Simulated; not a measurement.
# NiO2: further runs on a relaxed guess, part 3 of 3

This session takes a relaxed cell of NiO2 and sets out to see whether it has a gap, which orbitals make up the states near it and how charge is shared, tighten the relaxation, test it by its phonons and get the carriers' masses.

DFT PBE, scalar-relativistic, plane waves, PAW. Earlier steps stand in the parts before.

### 5 Linear response at Γ

Contents of input.yaml:

```yaml
crystal:
  lattice:
    - [2.8210868268, 2.9e-09, 0.0]
    - [-1.4105434159, 2.4431328569, 0.0]
    - [0.0, 0.0, 5.4045289296]
  atoms:
    - { symbol: Ni, position: [0.0, 0.0, 0.5] }
    - { symbol: O, position: [0.6666666667, 0.3333333333, 0.6743129595] }
    - { symbol: O, position: [0.3333333333, 0.6666666667, 0.3256870405] }
basis:
  ecutwfc: 420
kpoints:
  mp_grid: { grid: [12, 12, 6] }
hamiltonian:
  xc: pbe
scf:
  occupations: { method: fixed }
output:
  eigenvalues: true
phonons:
  method: dfpt
  dielectric: true
  rigid_motions: translations
  eigenvectors: true
```

Run with:

```
> dft run input.yaml --threads 1 --pin off --max-ram 2560MiB --backend cpu --events-out ev --progress --plain --runs-dir out
```

The log of the run:

```text
Warning: RAYON_NUM_THREADS=1 ignored (pool sized by the plan → 1); use --threads N
Engine: dft, aarch64-unknown-linux-gnu
Pseudopotentials: kind: paw
Pseudopotential: Ni, paw, valence charge 18, recommended cutoff 420 eV (normal), Ni.paw
Pseudopotential: O, paw, valence charge 6, recommended cutoff 420 eV (normal), O.paw
Functional definition: PBE
  parameter kappa = 0.804
  parameter beta = 0.06672455060314922
  exchange = pbe_x(kappa = kappa, mu = beta*pi^2/3)
  correlation = pbe_c(beta = beta)
Crystal: 3 atoms, lattice volume = 37.250 Å³
Basis set: ecut = 420 eV, 727 PW (Γ), exchange–correlation on 40×40×80 points (8 copies of the dense FFT grid, shifted against one another)
Bands: 19, of which v1, the nominal top of the filled ones, is band 15 counted from 1 (14 counted from 0)
Symmetry: 12 space group operations
k-points: 242 of 864 (irreducible under 2 space group operations, time reversal used)
Non-local potential: Ni, projectors of the file, l = 0: 3, l = 1: 2, l = 2: 3, l = 3: 1
Non-local potential: O, projectors of the file, l = 0: 2, l = 1: 2, l = 2: 1
PAW form: soft (Blöchl's): semilocal exchange-correlation on the pseudo side does not see the compensation charge
PAW one-centre angular grid: Ni, 590 points (default); XC on 64 Gauss nodes
PAW one-centre angular grid: O, 110 points (default); XC on 64 Gauss nodes
Initial density: superposition of atomic densities (neutral atoms: chi_scale 0, normalization atom), corrected by the library's trained network
Initial wavefunctions: pseudopotential atomic-orbital guess
Functional: x = pbe(κ = 0.804, μ = 0.2195149727645171), c = pbe(β = 0.06672455060314922)
SCF iter   1: F=—  HF=-6971.770372 eV  |F-HF|=—  |Δ(HF+E_count)|=         —  Δρ=1.08e-2  dr2=2.57e-2  ethr=1.77e-3  ⟨swp⟩=4.4  Hψ=18392  notcnv=0  defer=484
preconditioner: auto → none  [insulator: Δε(μ)=1.202 eV  Ē_g=12.348 eV  n_scr=10 (ndim 8)  ℏωp=28.5 eV  f_vac=0.307  ε∞_Penn≈6.3]
SCF iter   2: F=—  HF=-6971.790590 eV  |F-HF|=—  |Δ(HF+E_count)|=   2.02e-2  Δρ=2.89e-2  dr2=2.40e-1  ethr=8.57e-5  ⟨swp⟩=3.1  Hψ=10025  notcnv=0  defer=484
SCF iter   3: F=—  HF=-6971.767229 eV  |F-HF|=—  |Δ(HF+E_count)|=   2.34e-2  Δρ=7.77e-3  dr2=1.53e-2  ethr=8.57e-5  ⟨swp⟩=3.6  Hψ=9464  notcnv=0  defer=484
SCF iter   4: F=—  HF=-6971.765746 eV  |F-HF|=—  |Δ(HF+E_count)|=   1.48e-3  Δρ=1.49e-3  dr2=3.63e-4  ethr=5.09e-5  ⟨swp⟩=2.0  Hψ=6626  notcnv=0  defer=484
SCF iter   5: F=—  HF=-6971.765756 eV  |F-HF|=—  |Δ(HF+E_count)|=   1.04e-5  Δρ=1.41e-4  dr2=1.83e-6  ethr=1.21e-6  ⟨swp⟩=2.3  Hψ=6202  notcnv=0  defer=484
SCF iter   6: F=—  HF=-6971.765758 eV  |F-HF|=—  |Δ(HF+E_count)|=   1.99e-6  Δρ=2.86e-5  dr2=1.17e-7  ethr=6.09e-9  ⟨swp⟩=2.7  Hψ=9485  notcnv=0  defer=247
SCF iter   7: F=—  HF=-6971.765758 eV  |F-HF|=—  |Δ(HF+E_count)|=   4.05e-8  Δρ=8.97e-6  dr2=1.55e-8  ethr=3.91e-10  ⟨swp⟩=2.0  Hψ=6724  notcnv=0  defer=252
SCF iter   8: F=—  HF=-6971.765758 eV  |F-HF|=—  |Δ(HF+E_count)|=   3.95e-9  Δρ=2.29e-6  dr2=1.09e-9  ethr=5.17e-11  ⟨swp⟩=2.4  Hψ=7361  notcnv=0  defer=252
SCF iter   9: F=-6971.765758 eV  HF=-6971.765758 eV  |F-HF|=1.00e-11  |Δ(HF+E_count)|=  4.12e-10  Δρ=2.25e-7  dr2=5.31e-12  ethr=1.00e-12  ⟨swp⟩=10.0  Hψ=29458  notcnv=0
SCF 1 converged in 9 iterations: F = -6971.765758 eV  dr2 = 5.31e-12
DFPT response loops at Γ: preconditioner auto → none (the input reference at scf.mixing.eps_inf says where Resta's filter doesn't serve); β = 0.50; Broyden in place of MSR1
Step cancelled. What follows is not a result of the run: it is the report of the last solve that finished, which converged after 9 SCF iterations.
Free energy (F): -6971.765758 eV
Harris-Foulkes:  -6971.765758 eV  (|F-HF|=1.00e-11)
Internal energy: -6971.765758 eV  (E = F + TS)
E sigma→0 (E₀):  -6971.765758 eV
Fermi energy:    4.762901 eV
--- Per-component energies (eV) ---
  E_band       = -574.473014
  E_kinetic    = 622.814179
  E_local      = -7298.091906  (includes V_loc(G=0)·N_el)
  E_nonlocal   = 722.069211
  E_hartree    = 3124.903660
  E_xc         = -230.763001
  E_vxc        = -295.515210  (∫ρ·V_xc dr)
  E_paw        = -1934.158264  (= ΣΔE_a)
  E_vpaw       = -575.561479  (= ΣTr[D̂ρ^β])
  E_aug_tail   = 0.004781  (compensation charges beyond the density's cutoff)
  E_ewald      = -1978.544418
  E_smearing   = -0.000000  (= −TS)
  E_closure    = 0.000000  (closes the sum)
  Σ components = -6971.765758   (vs F -6971.765758, Δ=0.00e0)
--- Band table (eV; the first three rows and the last of 242) ---
  k-point 0: bands = ["-99.3082", "-59.7441", "-59.7441", "-59.4560", "-14.5840", "-12.2848", "-0.5420", "-0.5350", "-0.5350", "2.7865", "2.7865", "3.7525", "3.7955", "3.7955", "4.5592", "7.0899", "7.0899", "11.9782", "15.7229"]
  k-point 1: bands = ["-99.3082", "-59.7441", "-59.7441", "-59.4560", "-14.5802", "-12.2921", "-0.5348", "-0.5348", "-0.4957", "2.7864", "2.7864", "3.6258", "3.7945", "3.7945", "4.6004", "7.0909", "7.0909", "12.2185", "15.4644"]
  k-point 2: bands = ["-99.3082", "-59.7441", "-59.7441", "-59.4560", "-14.5727", "-12.3066", "-0.5345", "-0.5345", "-0.3981", "2.7863", "2.7863", "3.3960", "3.7925", "3.7925", "4.6579", "7.0931", "7.0931", "12.8675", "14.7549"]
  k-point 241: bands = ["-99.3041", "-59.7812", "-59.7639", "-59.4495", "-12.9682", "-12.4822", "-0.7370", "-0.6177", "0.3876", "1.1128", "1.4324", "2.7635", "3.3156", "3.7506", "4.3752", "6.3871", "6.3893", "16.6906", "18.5566"]
End of that report.
Error: SIGTERM received: cancelled by the caller after 4 completed zone-centre DFPT responses
The harmonic force constants that this run solved are whole in <dir>
```

Wall time 71 s (1 thread of Arm Neoverse V2, shared host).

Time ran out before the run ended; nothing from it is used below.

### 6 Seeking the band edges over the whole zone

Contents of input.yaml:

```yaml
crystal:
  lattice:
    - [2.8211107708, 2.9e-09, 0.0]
    - [-1.4105553879, 2.443153593, 0.0]
    - [0.0, 0.0, 5.3510445124]
  atoms:
    - { symbol: Ni, position: [0.0, 0.0, 0.5] }
    - { symbol: O, position: [0.6666666667, 0.3333333333, 0.6760401877] }
    - { symbol: O, position: [0.3333333333, 0.6666666667, 0.3239598123] }
basis:
  ecutwfc: 420
kpoints:
  mp_grid: { grid: [12, 12, 6] }
  band_path: { path: [VBM, CBM], npoints: 2 }
hamiltonian:
  xc: pbe
scf:
  occupations: { method: gaussian, width: 0.02 }
output:
  forces: false
  stress: false
  eigenvalues: true
checkpoint:
  read: start.run
  write: ck
  compress: false
  write_wavefunctions: false
  write_every: 100000
```

Run with:

```
> dft run input.yaml --threads 1 --pin off --max-ram 2560MiB --backend cpu --events-out ev --progress --plain --runs-dir out
```

The log of the run, shortened:

```text
Warning: checkpoint.read: basis.xc_grid differs: saved 2, current 1 (points along each axis for each point of the dense box; where the key is left out runs that use forces, runs that use the stress, dielectric runs by a finite field, finite-displacement phonons, runs of [...]
Warning: RAYON_NUM_THREADS=1 ignored (pool sized by the plan → 1); use --threads N
[...]
[... 4 set-up lines as earlier in the session ...]
[...]
NSCF: frozen V_eff on 13 k-points
NSCF: frozen V_eff on 16 k-points
NSCF: frozen V_eff on 20 k-points
NSCF: frozen V_eff on 18 k-points
NSCF: frozen V_eff on 28 k-points
NSCF: frozen V_eff on 18 k-points
NSCF: frozen V_eff on 14 k-points
NSCF: frozen V_eff on 4 k-points
NSCF: frozen V_eff on 3 k-points
SCF converged after 2 iterations
Free energy (F): -6971.765755 eV
[...]
E sigma→0 (E₀):  -6971.765755 eV
Fermi energy:    5.472080 eV
[...]
--- Band table (eV; the first three rows and the last of 100) ---
  k-point 0: bands = ["-99.1801", "-59.6161", "-59.6161", "-59.3279", "-14.4575", "-12.1549", "-0.4232", "-0.4076", "-0.4076", "2.9145", "2.9145", "3.8979", "3.9235", "3.9235", "4.6837", "7.2176", "7.2176", "12.1333", "15.8673"]
[...]
```

It took 6.2 s on 1 thread of Arm Neoverse V2, shared host; peak memory 0.32 GiB.

start.run is the saved state of the run that this one goes on from.

### 7 Eigenvalues a small step from each edge

Edit input.yaml of step 6 so:

```diff
@@ -13,3 +13,2 @@
   mp_grid: { grid: [12, 12, 6] }
-  band_path: { path: [VBM, CBM], npoints: 2 }
 hamiltonian:
@@ -22,2 +21,35 @@
   eigenvalues: true
+  eigenstates:
+    kpoints:
+      - [-0.125, 0.125, 0.484375]
+      - [-0.116020126, 0.120510063, 0.484375]
+      - [-0.133979874, 0.129489937, 0.484375]
+      - [-0.125, 0.132776799, 0.484375]
+      - [-0.125, 0.117223201, 0.484375]
+      - [-0.125, 0.125, 0.501407904]
+      - [-0.125, 0.125, 0.467342096]
+      - [-0.11865027, 0.127324163, 0.484375]
+      - [-0.13134973, 0.122675837, 0.484375]
+      - [-0.11865027, 0.121825135, 0.496419082]
+      - [-0.13134973, 0.128174865, 0.472330918]
+      - [-0.125, 0.130499028, 0.496419082]
+      - [-0.125, 0.119500972, 0.472330918]
+      - [-0.119815467, 0.126897671, 0.494208952]
+      - [-0.130184533, 0.123102329, 0.474541048]
+      - [0.0, 0.270833, -0.3125]
+      - [0.008979874, 0.266343063, -0.3125]
+      - [-0.008979874, 0.275322937, -0.3125]
+      - [0.0, 0.278609799, -0.3125]
+      - [0.0, 0.263056201, -0.3125]
+      - [0.0, 0.270833, -0.295467096]
+      - [0.0, 0.270833, -0.329532904]
+      - [0.00634973, 0.273157163, -0.3125]
+      - [-0.00634973, 0.268508837, -0.3125]
+      - [0.00634973, 0.267658135, -0.300455918]
+      - [-0.00634973, 0.274007865, -0.324544082]
+      - [0.0, 0.276332028, -0.300455918]
+      - [0.0, 0.265333972, -0.324544082]
+      - [0.005184533, 0.272730671, -0.302666048]
+      - [-0.005184533, 0.268935329, -0.322333952]
+    e_range: [-2.627189, 2.627189]
 checkpoint:
```

Run with:

```
> dft run input.yaml --threads 1 --pin off --max-ram 2560MiB --backend cpu --events-out ev --progress --plain --runs-dir out
```

The log of the run, shortened:

```text
[...]
NSCF: frozen V_eff on 30 k-points
SCF converged after 2 iterations
Free energy (F): -6971.765755 eV
[...]
E sigma→0 (E₀):  -6971.765755 eV
Fermi energy:    5.472080 eV
[...]
--- Band table (eV; the first three rows and the last of 100) ---
  k-point 0: bands = ["-99.1801", "-59.6161", "-59.6161", "-59.3279", "-14.4575", "-12.1549", "-0.4232", "-0.4076", "-0.4076", "2.9145", "2.9145", "3.8979", "3.9235", "3.9235", "4.6837", "7.2176", "7.2176", "12.1333", "15.8673"]
[...]
```

It took 3.4 s on 1 thread of Arm Neoverse V2, shared host; peak memory 0.31 GiB.

The search puts the valence top at k = (-0.125, 0.125, 0.484) and the conduction bottom at (0.000, 0.271, -0.312), 1.13 eV apart.

Effective masses from the curvature, by central differences over 0.02 1/Å, in electron masses along Cartesian directions (n/a: flat, of the wrong sign, or not an extremum):

| carrier | band | x | y | z | [110] | [101] | [011] | [111] |
| --- | --- | --- | --- | --- | --- | --- | --- | --- |
| hole | 15 | 2.30 | 6.64 | 5.78 | 21.29 | 3.60 | 5.65 | 12.24 |
| electron | 16 | 1.61 | 0.64 | 2.68 | 0.92 | 2.01 | 1.03 | 1.17 |

### 8 Outcome

This closing draws on all 3 parts.

| quantity | value |
| --- | --- |
| gap | 1.15 eV |
| Bader charges | Ni +1.43, O -0.72 e |
| gap over the zone | 1.13 eV, indirect |
| valence top, conduction bottom (fractional k) | (-0.125, 0.125, 0.484), (0.000, 0.271, -0.312) |
| hole masses | 2.30 to 21.29 m0 along the directions sampled |
| electron masses | 0.64 to 2.68 m0 along the directions sampled |

Of the projected weight, the top eV of the valence band is O 2p (52 %) and Ni 3d (47 %), and the lowest eV of the conduction band O 2p (55 %) and Ni 3d (43 %). By Bader's charges (1.4 e at most) the bonding is polar. The curvatures give 0.64 to 2.68 m0 for electrons and 2.30 to 21.29 m0 for holes. These cover the sampled directions only. Layers here are held mostly by dispersion, which this level lacks, so their spacing and the stiffness across them are unreliable there.

No run allows spin polarisation, though the cell holds Ni.
